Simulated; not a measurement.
# Al3Ru2: the cost of one run

Computed with an electronic-structure code (DFT PBE, scalar-relativistic, plane waves, PAW, unless a step's input says otherwise).

3 further runs of the same task are left out: 1 that didn't finish, 2 set aside as unsound or not needed.

**1. The system as given**

Symmetry: I4/mmm, No. 139, tetragonal system. The conventional cell has a = 3.102 Å, b = 3.102 Å, c = 14.360 Å, α = 90.00°, β = 90.00°, γ = 90.00°. Around Al (site symmetry 4/mmm) lie 8 Ru at 2.67 Å and 2 Al at 2.78 Å. Around Al (site symmetry 4mm) lie 5 Ru at 2.53 to 2.87 Å and 5 Al at 2.72 to 2.78 Å. Ru (site symmetry 4mm) is surrounded by 9 Al at 2.53 to 2.87 Å.

Structure file:

```xyz
5
Lattice="-1.5508 1.5508 7.1798 1.5508 -1.5508 7.1798 1.5508 1.5508 -7.1798" Properties=species:S:1:pos:R:3 pbc="T T T"
Al    0.0000    0.0000    0.0000
Al    0.0000    0.0000   11.5753
Al    0.0000    0.0000    2.7842
Ru    0.0000    0.0000    8.7017
Ru    0.0000    0.0000    5.6579
```

It goes back to an entry of the Materials Project, which need not be the stable form.

It is the result of an earlier relaxation at this level (volume 13.81 Å³/atom; gap on the mesh: none (metal)).

**2. A stricter relaxation, with the smearing for a metal**

Response runs need a geometry at rest under their own mesh and occupations; hence this stricter relaxation.

Contents of input.yaml:

```yaml
crystal:
  lattice:
    - [-1.5507814582, 1.5507814582, 7.1797883488]
    - [1.5507814582, -1.5507814582, 7.1797883488]
    - [1.5507814582, 1.5507814582, -7.1797883488]
  atoms:
    - { symbol: Al, position: [0.0, 0.0, 0.0] }
    - { symbol: Al, position: [0.8061064483, 0.8061064483, 0.0] }
    - { symbol: Al, position: [0.1938935517, 0.1938935517, 0.0] }
    - { symbol: Ru, position: [0.6059854248, 0.6059854248, 0.0] }
    - { symbol: Ru, position: [0.3940145752, 0.3940145752, 0.0] }
basis:
  ecutwfc: 420
kpoints:
  mp_grid: { grid: [16, 16, 16] }
hamiltonian:
  xc: pbe
scf:
  occupations: { method: fermi_dirac, width: 0.15 }
output:
  forces: true
  stress: true
  eigenvalues: true
relax:
  adjacent_minimum: "off"
  f_tol: 0.001
  max_steps: 60
  cell: { stress_tol: 0.01 }
```

Started as:

```sh
$ dft run input.yaml --threads 1 --pin off --max-ram 3072MiB --backend cpu --events-out ev --progress --plain --runs-dir out
```

Q: Estimate wall time and peak memory on 1 thread of Intel Xeon Platinum 8559C (Emerald Rapids), shared host.

About 68 s, with a peak of 0.78 GiB.
